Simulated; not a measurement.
Molecular dynamics of K₂PtCl₄

Input:

```yaml
accuracy: low
crystal:
  lattice:
    - [7.358971, 0.0, 0.0]
    - [0.0, 7.358971, 0.0]
    - [0.0, 0.0, 8.689537]
  atoms:
    - { symbol: K, position: [-0.00202771, 0.55897127, 0.28787726] }
    - { symbol: K, position: [0.4860314, -0.02140901, 0.21323677] }
    - { symbol: Pt, position: [0.056357, -0.00569777, 0.01510753] }
    - { symbol: Cl, position: [0.2503537, 0.25309369, 0.03185623] }
    - { symbol: Cl, position: [0.86708321, 0.23630057, 0.0151966] }
    - { symbol: Cl, position: [0.82139678, 0.74938105, 0.03504232] }
    - { symbol: Cl, position: [0.24376006, 0.74047109, 0.02943731] }
    - { symbol: K, position: [-0.04798955, 0.51173216, 0.75338408] }
    - { symbol: K, position: [0.44747358, -0.03938971, 0.82870832] }
    - { symbol: Pt, position: [0.02088816, -0.04857804, 0.52593778] }
    - { symbol: Cl, position: [0.27667839, 0.15944148, 0.54340356] }
    - { symbol: Cl, position: [0.81798315, 0.18842097, 0.4683562] }
    - { symbol: Cl, position: [0.76513262, 0.77177827, 0.5738691] }
    - { symbol: Cl, position: [0.286576, 0.75301538, 0.60555303] }
basis:
  ecutwfc: 420.0
kpoints:
  mp_grid: { grid: [2, 2, 1] }
hamiltonian:
  xc: lda
scf:
  occupations: { method: fermi_dirac, width: 0.17 }
  lower_state_search: "off"
md:
  timestep: 2
  n_steps: 140
  ensemble: npt_langevin
  temperature: 1400.0
  initial_velocities: maxwell_boltzmann
  seed: 882426
  friction: 0.02
  pressure: 0.0
  fix_cell: []
```

Launched with:

```bash
$ dft run input.yaml --threads 1 --pin off --max-ram 3072MiB --backend cpu --events-out ev --progress --plain --runs-dir out
```

It goes on from the last frame of an earlier run, with new velocities.

Output, in part (step lines):

```
md step     0: t =     0.00 fs  T =  1300.0 K  F+E_penalty+E_count = -38842.79955388 eV  E_kin = 2.352532 eV  conserved = -38841.18945203 eV  P_inst = -2.2984 GPa  V = 470.5771 Å³  selection 1  (10 SCF iters)
md step     1: t =     2.00 fs  T =  1199.6 K  F+E_penalty+E_count = -38842.78964507 eV  E_kin = 2.170757 eV  conserved = -38841.18925280 eV  P_inst = -2.4641 GPa  V = 470.4264 Å³  selection 1  (9 SCF iters)
md step     2: t =     4.00 fs  T =  1170.8 K  F+E_penalty+E_count = -38842.78732009 eV  E_kin = 2.118769 eV  conserved = -38841.18893050 eV  P_inst = -2.5583 GPa  V = 470.0436 Å³  selection 1  (9 SCF iters)
md step     3: t =     6.00 fs  T =   966.0 K  F+E_penalty+E_count = -38842.79488131 eV  E_kin = 1.748023 eV  conserved = -38841.18859635 eV  P_inst = -2.6772 GPa  V = 469.5305 Å³  selection 1  (9 SCF iters)
md step     4: t =     8.00 fs  T =  1100.8 K  F+E_penalty+E_count = -38842.81466561 eV  E_kin = 1.992114 eV  conserved = -38841.18883980 eV  P_inst = -2.6210 GPa  V = 468.9458 Å³  selection 1  (9 SCF iters)
md step     5: t =    10.00 fs  T =  1222.7 K  F+E_penalty+E_count = -38842.85631794 eV  E_kin = 2.212717 eV  conserved = -38841.18892480 eV  P_inst = -2.5330 GPa  V = 468.1780 Å³  selection 1  (7 SCF iters)
md step     6: t =    12.00 fs  T =  1268.6 K  F+E_penalty+E_count = -38842.91253676 eV  E_kin = 2.295733 eV  conserved = -38841.18913220 eV  P_inst = -2.4418 GPa  V = 467.1564 Å³  selection 1  (7 SCF iters)
md step     7: t =    14.00 fs  T =  1406.5 K  F+E_penalty+E_count = -38842.95952302 eV  E_kin = 2.545246 eV  conserved = -38841.18944370 eV  P_inst = -2.2962 GPa  V = 465.9825 Å³  selection 1  (7 SCF iters)
[... lines left out ...]
```

The steps, from the saved trajectory:

```csv
time (fs),T (K),potential energy less start (eV),conserved less start (meV/atom),P (GPa),volume (Å³)
0.0,1300,0.000,0.00,-2.3,470.6
8.0,1101,-0.015,0.04,-2.6,468.9
16.0,1416,-0.203,-0.01,-2.2,464.6
24.0,2086,-0.372,-0.09,-1.6,458.6
32.0,2199,-0.456,-0.12,-1.0,451.5
40.0,1871,-0.376,-0.03,-0.5,444.4
48.0,1823,-0.311,-0.06,0.0,439.0
56.0,1394,-0.217,-0.02,0.3,436.8
64.0,1584,-0.116,-0.07,1.1,434.2
72.0,1395,-0.021,0.04,1.9,431.1
80.0,2057,-0.193,0.05,2.2,428.5
88.0,1849,-0.614,0.04,1.5,428.3
96.0,1673,-1.010,0.03,0.5,428.9
104.0,1591,-1.148,0.06,0.0,429.9
112.0,1410,-1.162,0.11,-0.3,430.4
120.0,1054,-1.196,0.14,-0.6,431.2
128.0,1444,-1.284,0.01,-0.7,430.8
136.0,2022,-1.125,-0.01,-0.7,429.4
144.0,1774,-0.775,0.01,-0.6,428.9
152.0,1592,-0.557,0.02,-0.4,429.1
160.0,2193,-0.310,-0.11,0.2,430.1
168.0,1305,0.131,0.05,0.8,429.4
176.0,1353,0.270,0.00,1.2,428.5
184.0,1494,0.230,-0.06,1.0,427.2
192.0,1585,0.195,-0.04,0.9,427.2
200.0,1832,0.376,-0.09,0.9,428.8
208.0,1435,0.618,-0.03,1.2,431.7
216.0,1325,0.600,0.00,1.6,433.2
224.0,1490,0.380,-0.04,1.9,434.4
232.0,1412,0.249,-0.04,1.9,437.4
240.0,1425,0.321,0.02,2.0,441.1
248.0,1510,0.351,0.06,1.7,445.6
256.0,1787,-0.008,-0.01,1.0,450.4
264.0,1892,-0.465,-0.14,0.1,454.8
272.0,2062,-0.648,-0.14,-0.4,459.3
280.0,1539,-0.483,-0.08,-0.5,463.2
```

The run went to its last step. The conserved energy stayed within 0.19 meV per atom of its start (net change -0.08 meV per atom), so the integration is sound. The mean temperature of the second half is 16 % above the set value. A run of 0.28 ps of so small a system gives no equilibrium averages. Limits of this set-up: coarse k mesh, low accuracy level. The cell's volume went from 471 to 463 Å³.

Mean squared displacements from the first frame to the last, about the centre of mass, the cell's change included: K 1.04 Å², Pt 0.34 Å², Cl 0.99 Å².

Last frame:

```xyz
14
Lattice="7.0519 0.1913 -0.3515 0.1913 7.6148 0.1151 -0.4151 0.1359 8.6558" Properties=species:S:1:pos:R:3
K -0.547 3.471 2.467
K 2.728 0.378 3.009
Pt 0.759 0.428 -0.203
Cl 1.371 2.469 0.682
Cl 5.695 1.755 -1.104
Cl 6.654 6.250 -0.410
Cl 2.578 6.555 0.289
K 0.166 3.758 6.497
K 3.637 -0.376 6.509
Pt -0.148 -0.376 5.027
Cl 1.393 1.326 5.721
Cl 5.414 1.510 4.502
Cl 5.507 5.970 4.345
Cl 1.664 5.603 4.639
```

The run took 17 min on 1 thread of Intel(R) Xeon(R) Platinum 8375C CPU @ 2.90GHz (Ice Lake), with other jobs on the host, peak memory 0.75 GiB.
